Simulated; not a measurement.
# GaFe: energy of spin spirals, part 2 of 2

Aim: the energy of flat spin spirals in GaFe along Γ to M, by the generalised Bloch theorem, without spin-orbit coupling. Methods of the runs shown: PAW.

DFT PBEsol; a Materials Project cell. Earlier steps stand in the parts before.

### 6 Spiral at 0.5 of the way from Γ to M, PAW

Input file input.yaml:

```yaml
crystal:
  lattice:
    - [2.7481305258, 0.0, 0.0]
    - [-1.3740652629, 2.3799508482, 0.0]
    - [0.0, 0.0, 4.030782]
  atoms:
    - { symbol: Ga, position: [0.0, 0.0, 0.5] }
    - { symbol: Fe, position: [0.6666666667, 0.3333333333, 0.0], spin: 2.2, spin_axis: [1.0, 0.0, 0.0] }
magnetization:
  noncollinear: true
  spin_spiral: { q: [0.25, 0.0, 0.0] }
kpoints:
  mp_grid: { grid: [12, 12, 7], shift: [0.5, 0.0, 0.0] }
scf:
  occupations: { method: fermi_dirac, width: 0.03 }
  lower_state_search: "off"
hamiltonian:
  xc: pbesol
  pseudopotentials: { kind: paw }
output:
  eigenvalues: false
```

Command:

```
$ dft run input.yaml --threads 2 --pin off --max-ram 5120MiB --backend cpu --events-out ev --progress --plain --runs-dir out
```

Output (excerpt; [...] marks lines left out):

```text
settings of this run that can trade accuracy for cost: output.eigenvalues: false. Do not mix this run's numbers with those of runs without the same settings; the input reference describes each key
[...]
Pseudopotentials: kind: paw
Pseudopotential: Ga, paw, valence charge 13, recommended cutoff 420 eV (normal)
Pseudopotential: Fe, paw, valence charge 16, recommended cutoff 420 eV (normal)
Functional definition: PBEsol
[...]
Crystal: 2 atoms, lattice volume = 26.363 Å³
Basis set: ecut = 420 eV, 523 PW (Γ)
Bands: 38, of which v1, the nominal top of the filled ones, is band 29 counted from 1 (28 counted from 0)
Symmetry: 4 space group operations
k-points: 168 of 1008
Spin spiral: q = (0.25, 0, 0) of the reciprocal vectors; moments are told in the frame that turns with it, a site's in that at the site
[...]
Starting moments: Σ|m| = 2.2 μB on 1 of 2 sites
[...]
SCF converged after 15 iterations
an eigenvalue changed by more than its tolerance at an iteration that met the thresholds in force, so the SCF went on 1 time: the last check found none over its tolerance
Magnetization: |M| = 1.9642 μB,  M = (+1.9642, +0.0032, +0.0000) μB
Absolute magnetization: 2.2869 μB (∫|m|, with the PAW one-centre terms)
  site 0: m = (-0.0408, +0.0080, +0.0000) μB, |m| = 0.0416 μB  (R = 1.06 Å)
  site 1: m = (+2.1119, +0.0006, +0.0000) μB, |m| = 2.1119 μB  (R = 1.06 Å)
Free energy (F): -8192.128226 eV
[...]
E sigma→0 (E₀):  -8192.124895 eV
Entropy (-TS):   -0.006662 eV (-3.331 meV/atom)
Fermi energy:    15.209895 eV
[...]
settings of this run that can trade accuracy for cost: output.eigenvalues: false. Do not mix this run's numbers with those of runs without the same settings; the input reference describes each key
```

It took 36 s on 2 threads of AMD EPYC 7B13 (Zen 3), shared host; peak memory 0.63 GiB.

Result: moment of the cell in the turning frame 1.96 μB; moments (x, y, z) Ga1 (-0.04, 0.01, 0.00), Fe2 (2.11, 0.00, 0.00) μB.

### 7 Spiral at 0.667 of the way from Γ to M, PAW

input.yaml: that of step 6 with these lines changed.

```diff
@@ -10,5 +10,5 @@
   noncollinear: true
-  spin_spiral: { q: [0.25, 0.0, 0.0] }
+  spin_spiral: { q: [0.3333333333, 0.0, 0.0] }
 kpoints:
-  mp_grid: { grid: [12, 12, 7], shift: [0.5, 0.0, 0.0] }
+  mp_grid: { grid: [12, 12, 7] }
 scf:
```

Command:

```
$ dft run input.yaml --threads 2 --pin off --max-ram 5120MiB --backend cpu --events-out ev --progress --plain --runs-dir out
```

Output (excerpt; [...] marks lines left out):

```text
settings of this run that can trade accuracy for cost: output.eigenvalues: false. Do not mix this run's numbers with those of runs without the same settings; the input reference describes each key
[...]
Pseudopotentials: kind: paw
Pseudopotential: Ga, paw, valence charge 13, recommended cutoff 420 eV (normal)
Pseudopotential: Fe, paw, valence charge 16, recommended cutoff 420 eV (normal)
Functional definition: PBEsol
[...]
Crystal: 2 atoms, lattice volume = 26.363 Å³
Basis set: ecut = 420 eV, 523 PW (Γ)
Bands: 38, of which v1, the nominal top of the filled ones, is band 29 counted from 1 (28 counted from 0)
Symmetry: 4 space group operations
k-points: 172 of 1008
Spin spiral: q = (0.3333333333, 0, 0) of the reciprocal vectors; moments are told in the frame that turns with it, a site's in that at the site
[...]
Starting moments: Σ|m| = 2.2 μB on 1 of 2 sites
[...]
SCF iter  15: F=-8192.094145 eV  HF=-8192.094145 eV  |F-HF|=1.58e-10  |Δ(HF+E_count)|=   9.15e-8  Δρ=5.47e-6  dr2=3.97e-9  dr2_m=2.91e-9  ethr=3.45e-10  |M|=1.86e0 ∫|m|=2.19e0 μB  |m|>n=0.0e0 m-floor=0.0e0 τ_xc=7.9e-3 mc-row=0.0e0  ⟨swp⟩=1.6  Hψ=21789  notcnv=0
[...]
SCF converged after 15 iterations
Magnetization: |M| = 1.8581 μB,  M = (+1.8581, +0.0007, +0.0000) μB
Absolute magnetization: 2.1867 μB (∫|m|, with the PAW one-centre terms)
  site 0: m = (-0.0307, +0.0135, +0.0000) μB, |m| = 0.0335 μB  (R = 1.06 Å)
  site 1: m = (+2.0237, +0.0000, +0.0000) μB, |m| = 2.0237 μB  (R = 1.06 Å)
Free energy (F): -8192.094145 eV
[...]
E sigma→0 (E₀):  -8192.091067 eV
Entropy (-TS):   -0.006157 eV (-3.078 meV/atom)
Fermi energy:    15.166081 eV
[...]
settings of this run that can trade accuracy for cost: output.eigenvalues: false. Do not mix this run's numbers with those of runs without the same settings; the input reference describes each key
```

Run time: 37 s. Hardware: 2 threads of AMD EPYC 7B13 (Zen 3), shared host; peak memory 0.65 GiB.

In short: moment of the cell in the turning frame 1.86 μB; moments (x, y, z) Ga1 (-0.03, 0.01, 0.00), Fe2 (2.02, 0.00, 0.00) μB.

### 8 Spiral at 0.833 of the way from Γ to M, PAW

input.yaml: that of step 7 with these lines changed.

```diff
@@ -10,5 +10,5 @@
   noncollinear: true
-  spin_spiral: { q: [0.3333333333, 0.0, 0.0] }
+  spin_spiral: { q: [0.4166666667, 0.0, 0.0] }
 kpoints:
-  mp_grid: { grid: [12, 12, 7] }
+  mp_grid: { grid: [12, 12, 7], shift: [0.5, 0.0, 0.0] }
 scf:
```

Command:

```
$ dft run input.yaml --threads 2 --pin off --max-ram 5120MiB --backend cpu --events-out ev --progress --plain --runs-dir out
```

Output (excerpt; [...] marks lines left out):

```text
settings of this run that can trade accuracy for cost: output.eigenvalues: false. Do not mix this run's numbers with those of runs without the same settings; the input reference describes each key
[...]
Pseudopotentials: kind: paw
Pseudopotential: Ga, paw, valence charge 13, recommended cutoff 420 eV (normal)
Pseudopotential: Fe, paw, valence charge 16, recommended cutoff 420 eV (normal)
Functional definition: PBEsol
[...]
Crystal: 2 atoms, lattice volume = 26.363 Å³
Basis set: ecut = 420 eV, 523 PW (Γ)
Bands: 38, of which v1, the nominal top of the filled ones, is band 29 counted from 1 (28 counted from 0)
Symmetry: 4 space group operations
k-points: 168 of 1008
Spin spiral: q = (0.4166666667, 0, 0) of the reciprocal vectors; moments are told in the frame that turns with it, a site's in that at the site
[...]
Starting moments: Σ|m| = 2.2 μB on 1 of 2 sites
[...]
SCF iter  15: F=-8192.071435 eV  HF=-8192.071435 eV  |F-HF|=1.74e-9  |Δ(HF+E_count)|=   2.32e-7  Δρ=8.49e-6  dr2=6.29e-9  dr2_m=5.48e-9  ethr=3.45e-10  |M|=1.76e0 ∫|m|=2.09e0 μB  |m|>n=0.0e0 m-floor=0.0e0 τ_xc=4.3e-3 mc-row=0.0e0  ⟨swp⟩=2.2  Hψ=23239  notcnv=0
[...]
SCF converged after 15 iterations
Magnetization: |M| = 1.7605 μB,  M = (+1.7605, -0.0016, +0.0000) μB
Absolute magnetization: 2.0869 μB (∫|m|, with the PAW one-centre terms)
  site 0: m = (-0.0198, +0.0189, +0.0000) μB, |m| = 0.0273 μB  (R = 1.06 Å)
  site 1: m = (+1.9403, -0.0001, +0.0000) μB, |m| = 1.9403 μB  (R = 1.06 Å)
Free energy (F): -8192.071435 eV
[...]
E sigma→0 (E₀):  -8192.067831 eV
Entropy (-TS):   -0.007209 eV (-3.605 meV/atom)
Fermi energy:    15.142145 eV
[...]
settings of this run that can trade accuracy for cost: output.eigenvalues: false. Do not mix this run's numbers with those of runs without the same settings; the input reference describes each key
```

Run time: 37 s. Hardware: 2 threads of AMD EPYC 7B13 (Zen 3), shared host; peak memory 0.65 GiB.

Result: moment of the cell in the turning frame 1.76 μB; moments (x, y, z) Fe2 (1.94, 0.00, 0.00) μB.

### 9 Spiral at 1 of the way from Γ to M, PAW

input.yaml: that of step 8 with these lines changed.

```diff
@@ -10,5 +10,5 @@
   noncollinear: true
-  spin_spiral: { q: [0.4166666667, 0.0, 0.0] }
+  spin_spiral: { q: [0.5, 0.0, 0.0] }
 kpoints:
-  mp_grid: { grid: [12, 12, 7], shift: [0.5, 0.0, 0.0] }
+  mp_grid: { grid: [12, 12, 7] }
 scf:
```

Command:

```
$ dft run input.yaml --threads 2 --pin off --max-ram 5120MiB --backend cpu --events-out ev --progress --plain --runs-dir out
```

Output (excerpt; [...] marks lines left out):

```text
settings of this run that can trade accuracy for cost: output.eigenvalues: false. Do not mix this run's numbers with those of runs without the same settings; the input reference describes each key
[...]
Pseudopotentials: kind: paw
Pseudopotential: Ga, paw, valence charge 13, recommended cutoff 420 eV (normal)
Pseudopotential: Fe, paw, valence charge 16, recommended cutoff 420 eV (normal)
Functional definition: PBEsol
[...]
Crystal: 2 atoms, lattice volume = 26.363 Å³
Basis set: ecut = 420 eV, 523 PW (Γ)
Bands: 38, of which v1, the nominal top of the filled ones, is band 29 counted from 1 (28 counted from 0)
Symmetry: 4 space group operations
k-points: 172 of 1008
Spin spiral: q = (0.5, 0, 0) of the reciprocal vectors; moments are told in the frame that turns with it, a site's in that at the site
[...]
Starting moments: Σ|m| = 2.2 μB on 1 of 2 sites
[...]
SCF iter  15: F=-8192.065006 eV  HF=-8192.065006 eV  |F-HF|=3.84e-9  |Δ(HF+E_count)|=   3.04e-7  Δρ=1.30e-5  dr2=1.20e-8  dr2_m=1.16e-8  ethr=3.45e-10  |M|=1.70e0 ∫|m|=2.04e0 μB  |m|>n=0.0e0 m-floor=0.0e0 τ_xc=8.6e-4 mc-row=0.0e0  ⟨swp⟩=3.0  Hψ=23176  notcnv=0
[...]
SCF converged after 15 iterations
Magnetization: |M| = 1.6981 μB,  M = (+1.6981, -0.0051, +0.0000) μB
Absolute magnetization: 2.0446 μB (∫|m|, with the PAW one-centre terms)
  site 0: m = (-0.0129, +0.0223, +0.0000) μB, |m| = 0.0257 μB  (R = 1.06 Å)
  site 1: m = (+1.9056, +0.0001, +0.0000) μB, |m| = 1.9056 μB  (R = 1.06 Å)
Free energy (F): -8192.065006 eV
[...]
E sigma→0 (E₀):  -8192.061573 eV
Entropy (-TS):   -0.006867 eV (-3.433 meV/atom)
Fermi energy:    15.134438 eV
[...]
settings of this run that can trade accuracy for cost: output.eigenvalues: false. Do not mix this run's numbers with those of runs without the same settings; the input reference describes each key
```

Wall time 35 s (2 threads of AMD EPYC 7B13 (Zen 3), shared host); peak memory 0.65 GiB.

Read from it: moment of the cell in the turning frame 1.70 μB; moments (x, y, z) Fe2 (1.91, 0.00, 0.00) μB.

### 10 The series in one table

Free energies are per magnetic atom (1 in the cell), from each method's spiral at q = 0. Moments are those in the frame that turns with the spiral.

```
                                    run  method  energy from the method's reference (meV/magnetic atom)  total moment (μB)  largest site moment (μB)  cycles  time
    0 of Γ–M, q = (0.000, 0.000, 0.000)     PAW                                                     0.0               2.04                      2.16      13  15 s
0.167 of Γ–M, q = (0.083, 0.000, 0.000)     PAW                                                    11.6               2.03                      2.15      13  35 s
0.333 of Γ–M, q = (0.167, 0.000, 0.000)     PAW                                                    36.6               2.02                      2.16      13  39 s
  0.5 of Γ–M, q = (0.250, 0.000, 0.000)     PAW                                                    74.7               1.96                      2.11      15  36 s
0.667 of Γ–M, q = (0.333, 0.000, 0.000)     PAW                                                   108.8               1.86                      2.02      15  37 s
0.833 of Γ–M, q = (0.417, 0.000, 0.000)     PAW                                                   131.5               1.76                      1.94      15  37 s
    1 of Γ–M, q = (0.500, 0.000, 0.000)     PAW                                                   137.9               1.70                      1.91      15  35 s
```

### 11 Summary of results

The summary covers parts 1 to 2.

| quantity | value |
| --- | --- |
| lowest of the spirals run (PAW) | 0 of Γ–M, +0.0 meV |
| energy at 1 of Γ–M (PAW) | +137.9 meV |

**Reading.** By PAW the energy rises from q = 0 on, to +137.9 meV a magnetic atom at 1 of the way: along this line the ferromagnet is stable. The moment changes from 2.16 to 1.91 μB on the way, so a model of rigid moments is poor here. The magnetic state is the one reached from the start moments in this cell; it needn't be the ground state. The k mesh (12×12×7) wasn't tested for convergence.
